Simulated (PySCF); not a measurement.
# SbBr (triplet): the SCF solver's settings

Aim: find out which solver settings change the answer for SbBr (triplet).

Program: PySCF 2.14.0. Level of theory: method and basis as typed in the scripts. These are calculated values, not measurements.

5 further runs of the same task are left out: 3 for a known fault of the program, 2 that didn't finish.

## 1. Where the work starts

SbBr (triplet): 2 atoms, charge 0, spin multiplicity 3.

Bond lengths: Sb1–Br2 2.852 Å.

## 2. The run that the others are compared with

Input file input.py:

```python
from pyscf import gto, scf, mp

mol = gto.M(
    atom='Sb 0 0 0; Br 0 0 2.852',
    basis='lanl2dz',
    ecp={'Sb': 'lanl2dz', 'Br': 'lanl2dz'},
    charge=0,
    spin=2,
    verbose=4,
)
mf = scf.UHF(mol)
mf.kernel()
mp.MP2(mf).kernel()
mf.dip_moment()
print('orbital energies (hartree):', [e[max(0, n-3):n+3].round(4) for e, n in zip(mf.mo_energy, mol.nelec)])
```

On the command line:

```console
$ OMP_NUM_THREADS=1 python input.py
```

The log of this run is left out.

It gives: E(SCF) = -18.200653 Eh, 13 cycles, E(MP2) − E(SCF) = -0.03630 Eh, ⟨S²⟩ = 2.138, μ = 4.40 D (of the SCF density).

The bond length is a typed value, not an optimised one. The triplet is typed in the script; nothing here shows that it is the ground state.

## 3. Second-order solver on

Edit 1 changes second-order solver: off → on.

input.py, as its differences from that of step 2:

```diff
@@ -11,2 +11,3 @@
 mf = scf.UHF(mol)
+mf = mf.newton()
 mf.kernel()
```

On the command line:

```console
$ OMP_NUM_THREADS=1 python input.py
```

Standard output:

```text
PySCF version 2.14.0

[INPUT] verbose = 4
[INPUT] num. atoms = 2
[INPUT] num. electrons = 12
[INPUT] charge = 0
[INPUT] spin (= nelec alpha-beta = 2S) = 2
[INPUT] symmetry False subgroup None
[INPUT] Mole.unit = angstrom
[INPUT] Symbol           X                Y                Z      unit          X                Y                Z       unit  Magmom
[INPUT]  1 Sb     0.000000000000   0.000000000000   0.000000000000 AA    0.000000000000   0.000000000000   0.000000000000 Bohr   0.0
[INPUT]  2 Br     0.000000000000   0.000000000000   2.852000000000 AA    0.000000000000   0.000000000000   5.389498907260 Bohr   0.0

nuclear repulsion = 6.49411023218794
number of shells = 8
number of NR pGTOs = 24
number of NR cGTOs = 16
basis = lanl2dz
ecp = {'Sb': 'lanl2dz', 'Br': 'lanl2dz'}

******** <class 'pyscf.soscf.newton_ah.SecondOrderUHF'> ********
method = SecondOrderUHF
initial guess = minao
damping factor = 0
level_shift factor = 0
DIIS = <class 'pyscf.scf.diis.CDIIS'>
diis_start_cycle = 1
diis_space = 8
diis_damp = 0
SCF conv_tol = 1e-09
SCF conv_tol_grad = None
SCF max_cycles = 50
direct_scf = True
direct_scf_tol = 1e-13
number electrons alpha = 7  beta = 5
******** <class 'pyscf.scf.uhf.UHF'> Newton solver flags ********
SCF tol = 1e-09
conv_tol_grad = None
max. SCF cycles = 50
direct_scf = True
direct_scf_tol = 1e-13
max_cycle_inner = 12
max_stepsize = 0.05
ah_start_tol = 1e+09
ah_level_shift = 0
ah_conv_tol = 1e-12
ah_lindep = 1e-14
ah_start_cycle = 1
ah_max_cycle = 40
ah_grad_trust_region = 2.5
kf_interval = 4
kf_trust_region = 5
canonicalization = True
Set conv_tol_grad to 3.16228e-05
[... the frontier-level lines of each cycle are left out ...]

Initial guess E= -18.1326070261763  |g|= 0.449547
macro= 0  E= -18.199782597997  delta_E= -0.0671756  |g|= 0.0444764  3 KF 10 JK
macro= 1  E= -18.2006419770608  delta_E= -0.000859379  |g|= 0.00242193  3 KF 9 JK
macro= 2  E= -18.200652506778  delta_E= -1.05297e-05  |g|= 0.000273021  2 KF 9 JK
macro= 3  E= -18.200652506778  delta_E= -2.4869e-14  |g|= 4.80381e-06  1 KF 2 JK
Canonicalize SCF orbitals
macro X = 4  E=-18.200652506778  |g|= 4.80381e-06  total 10 KF 35 JK
converged SCF energy = -18.200652506778  <S^2> = 2.13822  2S+1 = 3.0907734

******** <class 'pyscf.mp.ump2.UMP2'> ********
nocc = (np.int64(7), np.int64(5)), nmo = (16, 16)
E(UMP2) = -18.2369572343364  E_corr = -0.0363047275584414
E(SCS-UMP2) = -18.2382824687265  E_corr = -0.0376299619484933
E_corr(same-spin) = -0.00684889744804185
E_corr(oppo-spin) = -0.0294558301103995
Dipole moment(X, Y, Z, Debye):  0.00000, -0.00000, -4.40074
orbital energies (hartree): [array([-0.3874, -0.3511, -0.3511, -0.02  ,  0.3817,  0.3817]), array([-0.4117, -0.3982, -0.3982, -0.0026, -0.0026,  0.0224])]
```

Run time: 0.89 s. Hardware: 1 thread of Arm Neoverse V1, shared host.

Result: E(SCF) = -18.200653 Eh (no change), 4 macro-iterations, E(MP2) − E(SCF) = -0.03630 Eh, ⟨S²⟩ = 2.138, μ = 4.40 D (of the SCF density).

## 4. Point-group symmetry on

Edit 2 changes point-group symmetry: off → on.

input.py, as its differences from that of step 2:

```diff
@@ -8,2 +8,3 @@
     spin=2,
+    symmetry=True,
     verbose=4,
```

On the command line:

```console
$ OMP_NUM_THREADS=1 python input.py
```

Standard output:

```text
[lines on the frontier levels of each cycle are left out]
PySCF version 2.14.0

[INPUT] verbose = 4
[INPUT] num. atoms = 2
[INPUT] num. electrons = 12
[INPUT] charge = 0
[INPUT] spin (= nelec alpha-beta = 2S) = 2
[INPUT] symmetry True subgroup None
[INPUT] Mole.unit = angstrom
[INPUT] Symbol           X                Y                Z      unit          X                Y                Z       unit  Magmom
[INPUT]  1 Sb     0.000000000000   0.000000000000   0.000000000000 AA    0.000000000000   0.000000000000   0.000000000000 Bohr   0.0
[INPUT]  2 Br     0.000000000000   0.000000000000   2.852000000000 AA    0.000000000000   0.000000000000   5.389498907260 Bohr   0.0

nuclear repulsion = 6.49411023218794
point group symmetry = Coov
symmetry origin: [0.         0.         2.19340072]
symmetry axis x: [1. 0. 0.]
symmetry axis y: [0. 1. 0.]
symmetry axis z: [0. 0. 1.]
num. orbitals of irrep A1 = 8
num. orbitals of irrep E1x = 4
num. orbitals of irrep E1y = 4
number of shells = 8
number of NR pGTOs = 24
number of NR cGTOs = 16
basis = lanl2dz
ecp = {'Sb': 'lanl2dz', 'Br': 'lanl2dz'}

******** <class 'pyscf.scf.uhf_symm.SymAdaptedUHF'> ********
method = SymAdaptedUHF
initial guess = minao
damping factor = 0
level_shift factor = 0
DIIS = <class 'pyscf.scf.diis.CDIIS'>
diis_start_cycle = 1
diis_space = 8
diis_damp = 0
SCF conv_tol = 1e-09
SCF conv_tol_grad = None
SCF max_cycles = 50
direct_scf = True
direct_scf_tol = 1e-13
number electrons alpha = 7  beta = 5
Freeze 0 electrons in irreps []
    12 free electrons in irreps A1 E1x E1y
Set gradient conv threshold to 3.16228e-05
init E= -1.35292334484975

cycle= 1 E= -18.1326070261763  delta_E= -16.8  |g|= 0.45  |ddm|= 3.31
cycle= 2 E= -18.1907886586952  delta_E= -0.0582  |g|= 0.0684  |ddm|= 0.439
cycle= 3 E= -18.1970808981355  delta_E= -0.00629  |g|= 0.0244  |ddm|= 0.152
cycle= 4 E= -18.1983855230873  delta_E= -0.0013  |g|= 0.0122  |ddm|= 0.0444
cycle= 5 E= -18.1991586934066  delta_E= -0.000773  |g|= 0.00786  |ddm|= 0.0447
cycle= 6 E= -18.1997270544613  delta_E= -0.000568  |g|= 0.00609  |ddm|= 0.0439
cycle= 7 E= -18.2004405110803  delta_E= -0.000713  |g|= 0.00352  |ddm|= 0.0828
cycle= 8 E= -18.2006493002898  delta_E= -0.000209  |g|= 0.000737  |ddm|= 0.0638
cycle= 9 E= -18.2006515556654  delta_E= -2.26e-06  |g|= 0.000305  |ddm|= 0.00259
cycle= 10 E= -18.2006523656899  delta_E= -8.1e-07  |g|= 0.00012  |ddm|= 0.00587
cycle= 11 E= -18.2006524830366  delta_E= -1.17e-07  |g|= 5.04e-05  |ddm|= 0.00227
cycle= 12 E= -18.200652506634  delta_E= -2.36e-08  |g|= 6.27e-06  |ddm|= 0.000633
cycle= 13 E= -18.2006525067858  delta_E= -1.52e-10  |g|= 1.6e-06  |ddm|= 3.7e-05
Extra cycle  E= -18.2006525067905  delta_E= -4.7e-12  |g|= 7.86e-07  |ddm|= 2.98e-06
converged SCF energy = -18.2006525067905  <S^2> = 2.138222  2S+1 = 3.0907747

******** <class 'pyscf.mp.ump2.UMP2'> ********
nocc = (np.int64(7), np.int64(5)), nmo = (16, 16)
E(UMP2) = -18.23695721104  E_corr = -0.0363047042495784
E(SCS-UMP2) = -18.2382824342592  E_corr = -0.0376299274687604
E_corr(same-spin) = -0.00684890495853882
E_corr(oppo-spin) = -0.0294557992910395
Dipole moment(X, Y, Z, Debye):  0.00000,  0.00000, -4.40077
orbital energies (hartree): [array([-0.3874, -0.3511, -0.3511, -0.02  ,  0.3817,  0.3817]), array([-0.4117, -0.3982, -0.3982, -0.0026, -0.0026,  0.0224])]
```

It took 1.1 s on 1 thread of Arm Neoverse V1, shared host.

Outcome: E(SCF) = -18.200653 Eh (no change), 13 cycles, E(MP2) − E(SCF) = -0.03630 Eh, ⟨S²⟩ = 2.138, μ = 4.40 D (of the SCF density).

## 5. Initial guess sap

Edit 3 changes initial guess: minao → sap.

input.py, as its differences from that of step 2:

```diff
@@ -11,2 +11,3 @@
 mf = scf.UHF(mol)
+mf.init_guess = 'sap'
 mf.kernel()
```

On the command line:

```console
$ OMP_NUM_THREADS=1 python input.py
```

Standard output:

```text
PySCF version 2.14.0

[INPUT] verbose = 4
[INPUT] num. atoms = 2
[INPUT] num. electrons = 12
[INPUT] charge = 0
[INPUT] spin (= nelec alpha-beta = 2S) = 2
[INPUT] symmetry False subgroup None
[INPUT] Mole.unit = angstrom
[INPUT] Symbol           X                Y                Z      unit          X                Y                Z       unit  Magmom
[INPUT]  1 Sb     0.000000000000   0.000000000000   0.000000000000 AA    0.000000000000   0.000000000000   0.000000000000 Bohr   0.0
[INPUT]  2 Br     0.000000000000   0.000000000000   2.852000000000 AA    0.000000000000   0.000000000000   5.389498907260 Bohr   0.0

nuclear repulsion = 6.49411023218794
number of shells = 8
number of NR pGTOs = 24
number of NR cGTOs = 16
basis = lanl2dz
ecp = {'Sb': 'lanl2dz', 'Br': 'lanl2dz'}

******** <class 'pyscf.scf.uhf.UHF'> ********
method = UHF
initial guess = sap
damping factor = 0
level_shift factor = 0
DIIS = <class 'pyscf.scf.diis.CDIIS'>
diis_start_cycle = 1
diis_space = 8
diis_damp = 0
SCF conv_tol = 1e-09
SCF conv_tol_grad = None
SCF max_cycles = 50
direct_scf = True
direct_scf_tol = 1e-13
number electrons alpha = 7  beta = 5
Set gradient conv threshold to 3.16228e-05
Initial guess from superposition of atomic potentials (doi:10.1021/acs.jctc.8b01089)
This is the Gaussian fit version as described in doi:10.1063/5.0004046.
Found SAP basis sapgrasplarge

WARN: SAP basis coefficients must be equal or closeto total electronic charge: -86.0 !≃ 12
Check fails with value 74.0

[... the frontier-level lines of each cycle are left out ...]
init E= -8.70942531927099

cycle= 1 E= -17.205920186645  delta_E= -8.5  |g|= 0.887  |ddm|= 9.75
cycle= 2 E= -16.5945872986328  delta_E= 0.611  |g|= 0.862  |ddm|= 2.19
cycle= 3 E= -18.0957132903145  delta_E= -1.5  |g|= 0.288  |ddm|= 1.62
cycle= 4 E= -18.1821156971009  delta_E= -0.0864  |g|= 0.097  |ddm|= 0.333
cycle= 5 E= -18.1969766154042  delta_E= -0.0149  |g|= 0.0213  |ddm|= 0.176
cycle= 6 E= -18.1986462248103  delta_E= -0.00167  |g|= 0.0104  |ddm|= 0.0634
cycle= 7 E= -18.1994065705942  delta_E= -0.00076  |g|= 0.00695  |ddm|= 0.049
cycle= 8 E= -18.1999667993926  delta_E= -0.00056  |g|= 0.00535  |ddm|= 0.0491
cycle= 9 E= -18.200642114121  delta_E= -0.000675  |g|= 0.00252  |ddm|= 0.125
cycle= 10 E= -18.2006387002072  delta_E= 3.41e-06  |g|= 0.001  |ddm|= 0.0143
cycle= 11 E= -18.2006513954285  delta_E= -1.27e-05  |g|= 0.00036  |ddm|= 0.0215
cycle= 12 E= -18.2006524265969  delta_E= -1.03e-06  |g|= 9.58e-05  |ddm|= 0.00561
cycle= 13 E= -18.2006524912971  delta_E= -6.47e-08  |g|= 3.85e-05  |ddm|= 0.00181
cycle= 14 E= -18.2006525067423  delta_E= -1.54e-08  |g|= 2.64e-06  |ddm|= 0.000579
cycle= 15 E= -18.2006525067917  delta_E= -4.94e-11  |g|= 5.54e-07  |ddm|= 3.96e-05
Extra cycle  E= -18.2006525067926  delta_E= -9.52e-13  |g|= 3.88e-07  |ddm|= 1.34e-06
converged SCF energy = -18.2006525067926  <S^2> = 2.1382366  2S+1 = 3.0907841

******** <class 'pyscf.mp.ump2.UMP2'> ********
nocc = (np.int64(7), np.int64(5)), nmo = (16, 16)
E(UMP2) = -18.2369567817045  E_corr = -0.036304274911848
E(SCS-UMP2) = -18.2382819579929  E_corr = -0.0376294512002944
E_corr(same-spin) = -0.00684886003144979
E_corr(oppo-spin) = -0.0294554148803982
Dipole moment(X, Y, Z, Debye):  0.00000, -0.00000, -4.40071
orbital energies (hartree): [array([-0.3874, -0.3511, -0.3511, -0.02  ,  0.3817,  0.3817]), array([-0.4117, -0.3982, -0.3982, -0.0026, -0.0026,  0.0224])]
```

Run time: 0.99 s. Hardware: 1 thread of Arm Neoverse V1, shared host.

Result: E(SCF) = -18.200653 Eh (no change), 15 cycles, E(MP2) − E(SCF) = -0.03630 Eh, ⟨S²⟩ = 2.138, μ = 4.40 D (of the SCF density).

## 6. Initial guess 1e

Edit 4 changes initial guess: minao → 1e.

input.py, as its differences from that of step 2:

```diff
@@ -11,2 +11,3 @@
 mf = scf.UHF(mol)
+mf.init_guess = '1e'
 mf.kernel()
```

On the command line:

```console
$ OMP_NUM_THREADS=1 python input.py
```

Standard output:

```text
PySCF version 2.14.0

[INPUT] verbose = 4
[INPUT] num. atoms = 2
[INPUT] num. electrons = 12
[INPUT] charge = 0
[INPUT] spin (= nelec alpha-beta = 2S) = 2
[INPUT] symmetry False subgroup None
[INPUT] Mole.unit = angstrom
[INPUT] Symbol           X                Y                Z      unit          X                Y                Z       unit  Magmom
[INPUT]  1 Sb     0.000000000000   0.000000000000   0.000000000000 AA    0.000000000000   0.000000000000   0.000000000000 Bohr   0.0
[INPUT]  2 Br     0.000000000000   0.000000000000   2.852000000000 AA    0.000000000000   0.000000000000   5.389498907260 Bohr   0.0

nuclear repulsion = 6.49411023218794
number of shells = 8
number of NR pGTOs = 24
number of NR cGTOs = 16
basis = lanl2dz
ecp = {'Sb': 'lanl2dz', 'Br': 'lanl2dz'}

******** <class 'pyscf.scf.uhf.UHF'> ********
method = UHF
initial guess = 1e
damping factor = 0
level_shift factor = 0
DIIS = <class 'pyscf.scf.diis.CDIIS'>
diis_start_cycle = 1
diis_space = 8
diis_damp = 0
SCF conv_tol = 1e-09
SCF conv_tol_grad = None
SCF max_cycles = 50
direct_scf = True
direct_scf_tol = 1e-13
number electrons alpha = 7  beta = 5
Set gradient conv threshold to 3.16228e-05
Initial guess from hcore.
[... the frontier-level lines of each cycle are left out ...]

init E= -16.394481000456
cycle= 1 E= -16.2022680177756  delta_E= 0.192  |g|= 0.788  |ddm|= 2.92
cycle= 2 E= -17.0833738045856  delta_E= -0.881  |g|= 1.02  |ddm|= 2.54
cycle= 3 E= -17.9950568413212  delta_E= -0.912  |g|= 0.412  |ddm|= 1.35
cycle= 4 E= -18.154335229929  delta_E= -0.159  |g|= 0.171  |ddm|= 0.451
cycle= 5 E= -18.1963405256765  delta_E= -0.042  |g|= 0.027  |ddm|= 0.291
cycle= 6 E= -18.1984620950549  delta_E= -0.00212  |g|= 0.0109  |ddm|= 0.0657
cycle= 7 E= -18.1992205145256  delta_E= -0.000758  |g|= 0.00742  |ddm|= 0.046
cycle= 8 E= -18.1997113636711  delta_E= -0.000491  |g|= 0.00614  |ddm|= 0.0389
cycle= 9 E= -18.2005819897149  delta_E= -0.000871  |g|= 0.00283  |ddm|= 0.115
cycle= 10 E= -18.2006440645955  delta_E= -6.21e-05  |g|= 0.000846  |ddm|= 0.0257
cycle= 11 E= -18.2006523536675  delta_E= -8.29e-06  |g|= 0.00022  |ddm|= 0.0131
cycle= 12 E= -18.2006524509064  delta_E= -9.72e-08  |g|= 7.38e-05  |ddm|= 0.0011
cycle= 13 E= -18.2006524891673  delta_E= -3.83e-08  |g|= 4.05e-05  |ddm|= 0.00164
cycle= 14 E= -18.200652505767  delta_E= -1.66e-08  |g|= 1.12e-05  |ddm|= 0.000724
cycle= 15 E= -18.2006525067752  delta_E= -1.01e-09  |g|= 1.24e-06  |ddm|= 0.000159
cycle= 16 E= -18.200652506794  delta_E= -1.88e-11  |g|= 3.74e-07  |ddm|= 2.44e-05
Extra cycle  E= -18.2006525067944  delta_E= -3.48e-13  |g|= 2.32e-07  |ddm|= 7.94e-07
converged SCF energy = -18.2006525067944  <S^2> = 2.1382264  2S+1 = 3.0907775

******** <class 'pyscf.mp.ump2.UMP2'> ********
nocc = (np.int64(7), np.int64(5)), nmo = (16, 16)
E(UMP2) = -18.2369570881052  E_corr = -0.0363045813108673
E(SCS-UMP2) = -18.238282295898  E_corr = -0.0376297891036234
E_corr(same-spin) = -0.00684889438778924
E_corr(oppo-spin) = -0.029455686923078
Dipole moment(X, Y, Z, Debye):  0.00000, -0.00000, -4.40076
orbital energies (hartree): [array([-0.3874, -0.3511, -0.3511, -0.02  ,  0.3817,  0.3817]), array([-0.4117, -0.3982, -0.3982, -0.0026, -0.0026,  0.0224])]
```

Wall time 1 s (1 thread of Arm Neoverse V1, shared host).

This run: E(SCF) = -18.200653 Eh (no change), 16 cycles, E(MP2) − E(SCF) = -0.03630 Eh, ⟨S²⟩ = 2.138, μ = 4.40 D (of the SCF density).

## 7. Side by side

| run | E(SCF) (hartree) | from base (eV) | cycles | gap, α spin (eV) | SCF dipole (D) | after the SCF |
| --- | --- | --- | --- | --- | --- | --- |
| base | -18.200653 | 0 | 13 | 9.01 | 4.40 | MP2 correlation -0.988 eV |
| second-order solver on | -18.200653 | 0.0000 | 4 macro | 9.01 | 4.40 | MP2 correlation -0.988 eV |
| point-group symmetry on | -18.200653 | 0.0000 | 13 | 9.01 | 4.40 | MP2 correlation -0.988 eV |
| initial guess sap | -18.200653 | 0.0000 | 15 | 9.01 | 4.40 | MP2 correlation -0.988 eV |
| initial guess 1e | -18.200653 | 0.0000 | 16 | 9.01 | 4.40 | MP2 correlation -0.988 eV |

Wall time on 1 thread of Arm Neoverse V1, shared host, start-up included: base 1 s; second-order solver on 0.89 s; point-group symmetry on 1.1 s; initial guess sap 0.99 s; initial guess 1e 1 s.

Distance from each run's final energy (log10 hartree) by cycle:

| run | cycle 1 | cycle 2 | cycle 3 | cycle 5 | cycle 8 | cycle 12 |
| --- | --- | --- | --- | --- | --- | --- |
| base | -1.2 | -2.0 | -2.4 | -2.8 | -5.5 | -9.8 |
| second-order solver on | -3.1 | -5.0 | < -11 | done | done | done |
| point-group symmetry on | -1.2 | -2.0 | -2.4 | -2.8 | -5.5 | -9.8 |
| initial guess sap | 0.0 | 0.2 | -1.0 | -2.4 | -3.2 | -7.1 |
| initial guess 1e | 0.3 | 0.0 | -0.7 | -2.4 | -3.0 | -7.3 |

**Reading.** No change of the SCF energy comes from second-order solver on or point-group symmetry on or initial guess sap or initial guess 1e. The base needs 13 cycles and the run with initial guess 1e needs 16.
